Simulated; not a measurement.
# CdTe: a listed cell, distorted in several ways, part 2 of 2

How do energy, forces, pressure and gap of CdTe change under further strains and shifts, swapped elements, distortions that keep the symmetry, other functionals? Each case is one self-consistent run.

DFT PBE, scalar-relativistic, plane waves, PAW. Earlier steps stand in the parts before.

**6. Substitution of an element, cell strained: Cd → Mg, first probe**

The COD entry's cell or inner coordinates are ideal or old and differ from later refinements, so a difference from it is no clean test against experiment.

The change: Mg takes all sites of Cd, and lengths are scaled by 0.994 as a first guess of the size; strain xx, yy, zz, yz, xz, xy = -3.1, -3.1, -3.1, +0.0, +0.0, +0.0 %.

Contents of input.yaml:

```yaml
crystal:
  lattice:
    - [0.0, 3.0847071441, 3.0847071441]
    - [3.0847071441, 0.0, 3.0847071441]
    - [3.0847071441, 3.0847071441, 0.0]
  atoms:
    - { symbol: Mg, position: [0.0, 0.0, 0.0] }
    - { symbol: Te, position: [0.75, 0.75, 0.75] }
basis:
  ecutwfc: 420
kpoints:
  mp_grid: { grid: [6, 6, 6] }
hamiltonian:
  xc: pbe
scf:
  occupations: { method: gaussian, width: 0.1 }
output:
  forces: true
  stress: true
  eigenvalues: true
```

Run with:

```sh
> dft run input.yaml --threads 1 --pin off --max-ram 1331MiB --backend cpu --events-out ev --progress --plain --runs-dir out
```

Log (excerpt; [...] marks lines left out):

```text
Warning: RAYON_NUM_THREADS=1 ignored (pool sized by the plan → 1); use --threads N
[...]
Pseudopotentials: kind: paw
Pseudopotential: Mg, paw, valence charge 10, recommended cutoff 420 eV (normal), Mg.paw
Pseudopotential: Te, paw, valence charge 16, recommended cutoff 420 eV (normal), Te.paw
Functional definition: PBE
[...]
Crystal: 2 atoms, lattice volume = 58.705 Å³
Basis set: ecut = 420 eV, 1139 PW (Γ), exchange–correlation on 60×60×60 points (8 copies of the dense FFT grid, shifted against one another)
Bands: 17, of which v1, the nominal top of the filled ones, is band 13 counted from 1 (12 counted from 0)
Symmetry: 24 space group operations
Space group: F-43m (ITA 216), of the structure as read, at distance tolerance 3.9e-5 Å
k-points: 16 of 216 (time reversal used)
[...]
SCF iter   1: F=—  HF=-8905.311215 eV  |F-HF|=—  |Δ(HF+E_count)|=         —  Δρ=6.67e-4  dr2=3.36e-4  ethr=1.77e-3  ⟨swp⟩=5.8  Hψ=1449  notcnv=0
[...]
SCF iter   6: F=-8905.309668 eV  HF=-8905.309668 eV  |F-HF|=2.01e-9  |Δ(HF+E_count)|=   1.91e-9  Δρ=1.99e-6  dr2=1.05e-9  ethr=1.15e-10  ⟨swp⟩=3.3  Hψ=1176  notcnv=0
[...]
SCF converged after 6 iterations
Free energy (F): -8905.309668 eV
[...]
E sigma→0 (E₀):  -8905.309668 eV
Fermi energy:    7.050920 eV
[...]
--- Forces (eV/Å), atoms counted from 1 ---
  atom   1  Mg    -0.00000000     0.00000000     0.00000000
  atom   2  Te    -0.00000000     0.00000000     0.00000000
[...]
--- Stress (GPa, compression-positive) ---
        7.623970      -0.000000      -0.000000
        0.000000       7.623970       0.000000
        0.000000       0.000000       7.623970
  P = ⅓ Tr σ = 7.6240 GPa (76.240 kbar)
--- Band table (eV; the first three rows and the last of 16) ---
  k-point 0: bands = ["-69.1028", "-35.8585", "-35.8585", "-35.8585", "-29.4194", "-29.4194", "-29.4194", "-29.4071", "-29.4071", "-4.9800", "5.7401", "5.7401", "5.7401", "8.8174", "11.4114", "11.4114", "11.4114"]
[...]
```

Run time: 2.9 s. Hardware: 1 thread of an Arm CPU, shared host; peak memory 0.29 GiB.

**7. Substitution of an element, cell strained: Cd → Mg**

Changes to input.yaml since step 6:

```diff
@@ -15,3 +15,3 @@
 scf:
-  occupations: { method: gaussian, width: 0.1 }
+  occupations: { method: gaussian, width: 0.02 }
 output:
```

Run with:

```sh
> dft run input.yaml --threads 1 --pin off --max-ram 1331MiB --backend cpu --events-out ev --progress --plain --runs-dir out
```

Log (excerpt; [...] marks lines left out):

```text
Warning: RAYON_NUM_THREADS=1 ignored (pool sized by the plan → 1); use --threads N
[...]
[... 4 set-up lines as earlier in the session ...]
[...]
Crystal: 2 atoms, lattice volume = 58.705 Å³
Basis set: ecut = 420 eV, 1139 PW (Γ), exchange–correlation on 60×60×60 points (8 copies of the dense FFT grid, shifted against one another)
Bands: 17, of which v1, the nominal top of the filled ones, is band 13 counted from 1 (12 counted from 0)
[... 2 set-up lines as earlier in the session ...]
k-points: 16 of 216 (time reversal used)
[...]
SCF iter   1: F=—  HF=-8905.311194 eV  |F-HF|=—  |Δ(HF+E_count)|=         —  Δρ=6.75e-4  dr2=3.36e-4  ethr=1.77e-3  ⟨swp⟩=6.2  Hψ=1500  notcnv=0
[...]
SCF iter   6: F=-8905.309668 eV  HF=-8905.309668 eV  |F-HF|=2.30e-9  |Δ(HF+E_count)|=  7.17e-10  Δρ=2.13e-6  dr2=1.27e-9  ethr=1.30e-10  ⟨swp⟩=3.2  Hψ=1113  notcnv=0
[...]
SCF converged after 6 iterations
Free energy (F): -8905.309668 eV
[...]
E sigma→0 (E₀):  -8905.309668 eV
Fermi energy:    7.050920 eV
[...]
--- Forces (eV/Å), atoms counted from 1 ---
  atom   1  Mg    -0.00000000     0.00000000    -0.00000000
  atom   2  Te    -0.00000000     0.00000000     0.00000000
[...]
--- Stress (GPa, compression-positive) ---
        7.623971      -0.000000      -0.000000
       -0.000000       7.623971       0.000000
       -0.000000       0.000000       7.623971
  P = ⅓ Tr σ = 7.6240 GPa (76.240 kbar)
--- Band table (eV; the first three rows and the last of 16) ---
  k-point 0: bands = ["-69.1028", "-35.8585", "-35.8585", "-35.8585", "-29.4194", "-29.4194", "-29.4194", "-29.4071", "-29.4071", "-4.9800", "5.7401", "5.7401", "5.7401", "8.8174", "11.4114", "11.4114", "11.4114"]
[...]
```

Run time: 2.8 s. Hardware: 1 thread of an Arm CPU, shared host; peak memory 0.29 GiB.

**8. A distortion that keeps the symmetry**

The change: strain xx, yy, zz, yz, xz, xy = -2.4, -2.4, -2.4, +0.0, +0.0, +0.0 %.

Contents of input.yaml:

```yaml
crystal:
  lattice:
    - [0.0, 3.12695825, 3.12695825]
    - [3.12695825, 0.0, 3.12695825]
    - [3.12695825, 3.12695825, 0.0]
  atoms:
    - { symbol: Cd, position: [0.0, 0.0, 0.0] }
    - { symbol: Te, position: [0.75, 0.75, 0.75] }
basis:
  ecutwfc: 420
kpoints:
  mp_grid: { grid: [8, 8, 8] }
hamiltonian:
  xc: pbe
scf:
  occupations: { method: gaussian, width: 0.02 }
output:
  forces: true
  stress: true
  eigenvalues: true
  write_density: true
  write_potential: true
  elf: true
  volumetric_format: npy
```

Run with:

```sh
> dft run input.yaml --threads 1 --pin off --max-ram 1331MiB --backend cpu --events-out ev --progress --plain --runs-dir out
```

Log (excerpt; [...] marks lines left out):

```text
Warning: RAYON_NUM_THREADS=1 ignored (pool sized by the plan → 1); use --threads N
[...]
[... 4 set-up lines as earlier in the session ...]
[...]
Crystal: 2 atoms, lattice volume = 61.150 Å³
Basis set: ecut = 420 eV, 1243 PW (Γ), exchange–correlation on 60×60×60 points (8 copies of the dense FFT grid, shifted against one another)
Bands: 22, of which v1, the nominal top of the filled ones, is band 18 counted from 1 (17 counted from 0)
[... 2 set-up lines as earlier in the session ...]
k-points: 29 of 512 (time reversal used)
[...]
SCF iter   1: F=—  HF=-15235.070325 eV  |F-HF|=—  |Δ(HF+E_count)|=         —  Δρ=1.27e-3  dr2=2.12e-3  ethr=1.77e-3  ⟨swp⟩=6.2  Hψ=3060  notcnv=0
[...]
SCF iter   6: F=-15235.069877 eV  HF=-15235.069877 eV  |F-HF|=1.19e-9  |Δ(HF+E_count)|=   2.66e-7  Δρ=1.67e-6  dr2=9.72e-10  ethr=1.96e-10  ⟨swp⟩=7.1  Hψ=3978  notcnv=0
[...]
SCF converged after 6 iterations
Free energy (F): -15235.069877 eV
[...]
E sigma→0 (E₀):  -15235.069877 eV
Fermi energy:    9.629806 eV
[...]
--- Forces (eV/Å), atoms counted from 1 ---
  atom   1  Cd    -0.00000000    -0.00000000    -0.00000000
  atom   2  Te     0.00000000    -0.00000000    -0.00000000
[...]
--- Stress (GPa, compression-positive) ---
        8.951108      -0.000000       0.000000
        0.000000       8.951108       0.000000
       -0.000000       0.000000       8.951108
  P = ⅓ Tr σ = 8.9511 GPa (89.511 kbar)
--- Band table (eV; the first three rows and the last of 29) ---
  k-point 0: bands = ["-93.3486", "-54.4130", "-54.4130", "-54.4130", "-27.2143", "-27.2143", "-27.2143", "-27.2016", "-27.2016", "-2.7714", "0.3694", "0.3694", "0.3694", "0.7189", "0.7189", "9.0787", "9.0787", "9.0787", "10.1805", "13.6063", "13.6063", "13.6063"]
[...]
```

It took 8.9 s on 1 thread of an Arm CPU, shared host; peak memory 0.33 GiB.

The maps below are laid out on this run's own conventional cell (a, b, c = 6.254, 6.254, 6.254 Å).

Density in a lattice plane of the grid's cell (edges 6.25 and 6.25 Å, at 0.000 of the third edge), which holds Cd.

Ten even steps from '0' (0.01 e/Å³) to '9' (26.56 e/Å³):
```
642000000000000000000024
210000000000000000000001
000000000000000000000000
000000000000000000000000
000000000000000000000000
000000000000000000000000
000000000000000000000000
000000000001210000000000
000000000024642000000000
000000000037973000000000
000000000024642000000000
000000000001210000000000
000000000000000000000000
000000000000000000000000
000000000000000000000000
000000000000000000000000
000000000000000000000000
210000000000000000000001
642000000000000000000024
973000000000000000000037
```
Columns run along the first of these edges and rows up along the second, over one cell in 24 and 20 even steps from the bottom left corner. Atoms in the plane (fractional): Cd at (0.00, 0.00), Cd at (0.50, 0.50).

ELF in the same plane.

Values, 12 rows by 12 columns:
```
0.57 0.41 0.19 0.22 0.14 0.04 0.02 0.04 0.14 0.22 0.19 0.41
0.23 0.19 0.29 0.45 0.36 0.14 0.06 0.14 0.36 0.45 0.29 0.19
0.15 0.22 0.45 0.55 0.45 0.22 0.15 0.22 0.45 0.55 0.45 0.22
0.06 0.14 0.36 0.45 0.29 0.19 0.23 0.19 0.29 0.45 0.36 0.14
0.02 0.04 0.14 0.22 0.19 0.41 0.57 0.41 0.19 0.22 0.14 0.04
0.01 0.02 0.06 0.15 0.23 0.57 0.92 0.57 0.23 0.15 0.06 0.02
0.02 0.04 0.14 0.22 0.19 0.41 0.57 0.41 0.19 0.22 0.14 0.04
0.06 0.14 0.36 0.45 0.29 0.19 0.23 0.19 0.29 0.45 0.36 0.14
0.15 0.22 0.45 0.55 0.45 0.22 0.15 0.22 0.45 0.55 0.45 0.22
0.23 0.19 0.29 0.45 0.36 0.14 0.06 0.14 0.36 0.45 0.29 0.19
0.57 0.41 0.19 0.22 0.14 0.04 0.02 0.04 0.14 0.22 0.19 0.41
0.92 0.57 0.23 0.15 0.06 0.02 0.01 0.02 0.06 0.15 0.23 0.57
```
Columns run along the first of these edges and rows up along the second, over one cell in 12 and 12 even steps from the bottom left corner. Atoms in the plane (fractional): Cd at (0.00, 0.00), Cd at (0.50, 0.50).

Both are smooth fields of the valence electrons: close to the nuclei they are not physical.

Maxima of ELF outside the ion cores: 0.66 beside Te, off the lines to its neighbours, 1.3 Å from Te.

**9. Summary of results**

What follows sums up all 2 parts.

| step | case | energy (meV/atom) | pressure (GPa) | largest force (eV/Å) | gap on the mesh (eV) |
| --- | --- | --- | --- | --- | --- |
|  | listed cell, run earlier | 0 | 4.2 | 0.00 | 0.87 |
| 2 | a distortion that keeps the symmetry | -39.8 | 0.3 | 0.00 | 0.61 |
| 4 | one element swapped, cell strained: Cd → Mg | n/a | -0.4 | 0.00 | 2.28 |
| 5 | functional and cell changed: PBEsol | n/a | -0.5 | 0.00 | 0.61 |
| 7 | substitution of an element, cell strained: Cd → Mg | n/a | 7.6 | 0.00 | 2.62 |
| 8 | a distortion that keeps the symmetry | +94.4 | 9.0 | 0.00 | 1.10 |

Energies are counted from the listed cell, with the smearing taken to zero. Other atoms or functionals have another zero of energy (n/a). 

**Reading.** The listed cell carries 4.2 GPa and forces up to 0.00 eV/Å at this level, so it is not this functional's equilibrium. Step 2 lies 39.8 meV/atom under the listed cell, so the listed cell is not the lowest arrangement at this level. The costliest is step 8, at 94 meV/atom. Among the distorted cells of the listed formula and level the gap runs from 0.61 eV to 1.10 eV. Spin-orbit coupling is left out, which matters for the bands of Te.

These are semilocal Kohn-Sham gaps, which aren't the measured quantity. Such gaps usually fall short of the measured ones; spin-orbit coupling, left out here, narrows gaps with Te, so the two errors partly cancel.
